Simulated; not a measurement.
# C9H10: one molecule under many settings, part 2 of 2

Gaussian basis; the settings change from run to run.

### 9 revPBE/aug-cc-pVDZ

Set apart from the defaults: atoms shaken by 0.15 Å, finite nuclei, a point charge of -1.00 e beside it, high accuracy.

Contents of in.yaml:

```yaml
crystal:
  periodic: [false, false, false]
  atoms:
    - {symbol: C, position_ang: [2.309994, -0.261076, 1.086240]}
    - {symbol: C, position_ang: [2.072464, -1.219315, 0.004718]}
    - {symbol: C, position_ang: [0.876238, -1.286486, -0.507153]}
    - {symbol: C, position_ang: [-0.041339, -0.222735, -0.048190]}
    - {symbol: C, position_ang: [-1.362080, -0.169627, -0.897387]}
    - {symbol: C, position_ang: [-1.955129, 1.054925, -1.298000]}
    - {symbol: C, position_ang: [-2.386132, 0.173268, -0.158665]}
    - {symbol: C, position_ang: [0.207221, 0.796723, 1.023844]}
    - {symbol: C, position_ang: [1.714537, 0.853693, 1.490849]}
    - {symbol: H, position_ang: [3.613776, -0.616434, 1.522095]}
    - {symbol: H, position_ang: [2.611098, -2.151138, -0.117958]}
    - {symbol: H, position_ang: [0.525425, -2.083090, -1.248295]}
    - {symbol: H, position_ang: [-1.474343, -0.679328, -1.764898]}
    - {symbol: H, position_ang: [-1.226322, 2.032607, -0.899140]}
    - {symbol: H, position_ang: [-2.257213, 1.411890, -1.926422]}
    - {symbol: H, position_ang: [-3.603542, -0.229574, -0.468550]}
    - {symbol: H, position_ang: [-2.566873, 0.732672, 0.954110]}
    - {symbol: H, position_ang: [-0.417914, 1.237850, 1.354440]}
    - {symbol: H, position_ang: [1.802513, 1.083926, 2.469155]}
basis:
  gaussian: {orbitals: aug-cc-pVDZ, nuclear_model: gaussian, point_charges: [{charge: -1.00, position_ang: [8.390, 0.832, 0.200]}]}
hamiltonian: {xc: {name: revPBE}}
accuracy: high
output: {forces: true}
```

Launch:

```sh
$ dft run in.yaml --threads 2 --pin off --events-out ev --progress --plain --max-ram 32768MiB --backend cuda --devices 0, --max-vram 18GiB
```

Output, shortened:

```text
Functional definition: revPBE
  name "revPBE"
  cite "Zhang & Yang, Phys. Rev. Lett. 80, 890 (1998) doi:10.1103/PhysRevLett.80.890"
  cite "Perdew, Burke & Ernzerhof, Phys. Rev. Lett. 77, 3865 (1996) doi:10.1103/PhysRevLett.77.3865"
[...]
5646 factors; integrals over basis functions are off by at most 3.2e-9 eV
[...]
mean field -9481.30738840 eV, -348.4316198628 hartree, gradient 5.1e-8 eV, S^2 0.000000; 0 other end points of the search recorded, 0 dependent functions left out
[...]
reference -9481.30740090 eV, -348.4316203221 hartree; 32, 32 occupied and 265, 265 virtual orbitals, 5646 factors
Total energy: -9481.30740090 eV, -348.4316203221 hartree
Atom 0 at     2.309994    -0.261076     1.086240 Å, force     8.220266    -4.486342    -1.229954 eV/Å
Atom 1 at     2.072464    -1.219315     0.004718 Å, force     2.781075     0.001499     3.164271 eV/Å
[...]
Atom 9 at     3.613776    -0.616434     1.522095 Å, force    -3.803841     1.484705    -0.731357 eV/Å
Atom 10 at     2.611098    -2.151138    -0.117958 Å, force     1.440895     0.084122     0.102129 eV/Å
Atom 11 at     0.525425    -2.083090    -1.248295 Å, force     0.324637     1.018809     0.816466 eV/Å
Atom 12 at    -1.474343    -0.679328    -1.764898 Å, force     0.099987    -3.728191    -2.262885 eV/Å
Atom 13 at    -1.226322     2.032607    -0.899140 Å, force    -1.789763    -2.214024    -0.537320 eV/Å
Atom 14 at    -2.257213     1.411890    -1.926422 Å, force   -11.927561    10.944421   -23.448940 eV/Å
Atom 15 at    -3.603542    -0.229574    -0.468550 Å, force     3.234128     0.563926     1.049556 eV/Å
Atom 16 at    -2.566873     0.732672     0.954110 Å, force     1.267129    -1.932908    -2.839252 eV/Å
Atom 17 at    -0.417914     1.237850     1.354440 Å, force   -14.927065    11.130332     7.814408 eV/Å
Atom 18 at     1.802513     1.083926     2.469155 Å, force     1.058447     2.042770     3.528153 eV/Å
Dipole moment:     0.177666    -0.145016    -0.020912 e Å
```

Wall time 10 s (1 × H100 (card shared with other runs) with 2 threads of AMD EPYC 7R13, shared host); peak host memory 1.4 GiB.

Largest force 28.745 eV/Å, dipole 1.11 D.

### 10 wB97/cc-pVTZ-DK

Set apart from the defaults: density fitting with def2-universal-jkfit.

Contents of in.yaml:

```yaml
crystal:
  periodic: [false, false, false]
  atoms:
    - {symbol: C, position_ang: [2.522767, -0.468837, 1.139463]}
    - {symbol: C, position_ang: [2.171688, -1.374900, 0.151376]}
    - {symbol: C, position_ang: [0.951178, -1.261930, -0.496447]}
    - {symbol: C, position_ang: [0.056145, -0.245209, -0.173914]}
    - {symbol: C, position_ang: [-1.237128, -0.155979, -0.886944]}
    - {symbol: C, position_ang: [-1.856377, 1.177068, -1.209418]}
    - {symbol: C, position_ang: [-2.484543, 0.301362, -0.180465]}
    - {symbol: C, position_ang: [0.421984, 0.659478, 0.822015]}
    - {symbol: C, position_ang: [1.640212, 0.549452, 1.471021]}
    - {symbol: H, position_ang: [3.475925, -0.553947, 1.648124]}
    - {symbol: H, position_ang: [2.850940, -2.175809, -0.118529]}
    - {symbol: H, position_ang: [0.683914, -1.975643, -1.269078]}
    - {symbol: H, position_ang: [-1.378438, -0.930622, -1.632489]}
    - {symbol: H, position_ang: [-1.322606, 2.058578, -0.875379]}
    - {symbol: H, position_ang: [-2.349693, 1.285621, -2.167194]}
    - {symbol: H, position_ang: [-3.413919, -0.198071, -0.423982]}
    - {symbol: H, position_ang: [-2.383104, 0.580671, 0.861286]}
    - {symbol: H, position_ang: [-0.251908, 1.463888, 1.098181]}
    - {symbol: H, position_ang: [1.902954, 1.264826, 2.242372]}
basis:
  gaussian: {orbitals: cc-pVTZ-DK, fitting: {mean_field: def2-universal-jkfit}}
hamiltonian: {xc: {name: wB97}}
output: {forces: true}
```

Launched as before.

Output, shortened:

```text
Functional definition: wB97
  name "wB97"
  cite "Chai & Head-Gordon, J. Chem. Phys. 128, 084106 (2008) doi:10.1063/1.2834918"
  cite "Becke, J. Chem. Phys. 107, 8554 (1997) doi:10.1063/1.475007"
[...]
  # The coefficients of nought are those of the uniform gas.
[...]
      + integral(e_c_pw_opposite_spin*poly(b97_u_opposite, 1, cos1, cos2, cos3, cos4))
855 factors; integrals over basis functions are off by at most 9.1e-1 eV
855 factors; integrals over basis functions are off by at most 1.7e-5 eV
[...]
mean field -9500.33040046 eV, -349.1307026618 hartree, gradient 4.0e-5 eV, S^2 0.000000; 0 other end points of the search recorded, 0 dependent functions left out
[...]
reference -9500.33038779 eV, -349.1307021960 hartree; 32, 32 occupied and 378, 378 virtual orbitals, 855 factors
Total energy: -9500.33038779 eV, -349.1307021960 hartree
Relativity: scalar
[...]
Atom 9 at     3.475925    -0.553947     1.648124 Å, force     0.012241    -0.001334     0.006206 eV/Å
Atom 10 at     2.850940    -2.175809    -0.118529 Å, force     0.010021    -0.009710    -0.002023 eV/Å
Atom 11 at     0.683914    -1.975643    -1.269078 Å, force    -0.004091    -0.017164    -0.017216 eV/Å
Atom 12 at    -1.378438    -0.930622    -1.632489 Å, force    -0.010543     0.003241    -0.003702 eV/Å
Atom 13 at    -1.322606     2.058578    -0.875379 Å, force    -0.000232     0.009068     0.007647 eV/Å
Atom 14 at    -2.349693     1.285621    -2.167194 Å, force    -0.002943     0.000048     0.015684 eV/Å
Atom 15 at    -3.413919    -0.198071    -0.423982 Å, force     0.007184     0.014113    -0.001021 eV/Å
Atom 16 at    -2.383104     0.580671     0.861286 Å, force    -0.000078     0.008832     0.007486 eV/Å
Atom 17 at    -0.251908     1.463888     1.098181 Å, force    -0.029278     0.030585     0.007935 eV/Å
Atom 18 at     1.902954     1.264826     2.242372 Å, force     0.004895     0.008928     0.010633 eV/Å
Dipole moment:    -0.092791     0.009278    -0.048825 e Å
```

Run time: 5.5 s. Hardware: 1 × H100 (card shared with other runs) with 2 threads of AMD EPYC 7R13, shared host; peak host memory 0.97 GiB.

Largest force 0.343 eV/Å, dipole 0.51 D.

### 11 All runs side by side

| level | charge | multiplicity | geometry | functions | energy (eV) | time |
| --- | --- | --- | --- | --- | --- | --- |
| wB97X/def2-SVP | 0 | 1 | shaken | 176 | -9484.379 | 13 s |
| B97M-V/cc-pVTZ-DK | 0 | 1 | relaxed | 410 | -9502.868 | 10 s |
| wB97M-V/def2-SVP | 0 | 1 | shaken | 176 | -9483.701 | 13 s |
| BHLYP/STO-3G | 0 | 1 | relaxed | 55 | -9374.353 | 3.5 s |
| CAM-B3LYP/def2-SVP | 0 | 1 | scaled | 176 | -9477.480 | 5 s |
| LC-wPBE/def2-SVP | 0 | 1 | shaken | 176 | -9481.138 | 5.5 s |
| B3LYP/aug-cc-pVDZ | 1 | 2 | shaken, point charge | 297 | -9463.479 | 37 s |
| revPBE/aug-cc-pVDZ | 0 | 1 | shaken, point charge | 297 | -9481.307 | 10 s |
| wB97/cc-pVTZ-DK | 0 | 1 | relaxed | 410 | -9500.330 | 5.5 s |

### 12 Outcome

The summary covers parts 1 to 2.

| quantity | value |
| --- | --- |
| runs | 9 |
| quickest | BHLYP/STO-3G, 3.5 s |
| slowest | B3LYP/aug-cc-pVDZ, 37 s |
| spread of total energies, same state and geometry | 128.5 eV |
| dipole, same state and geometry | 0.51 to 0.56 D |

In words: B3LYP/aug-cc-pVDZ took 10 times as long as BHLYP/STO-3G. The jobs differ in tasks and options as well as level. The totals spread over 129 eV; they can't be compared across methods or bases. At the PBE0-D4/def2-TZVP geometry and in the same state, the sound runs without point charges leave forces up to 0.34 eV/Å (wB97/cc-pVTZ-DK), against 7.1 eV/Å where the atoms were moved.
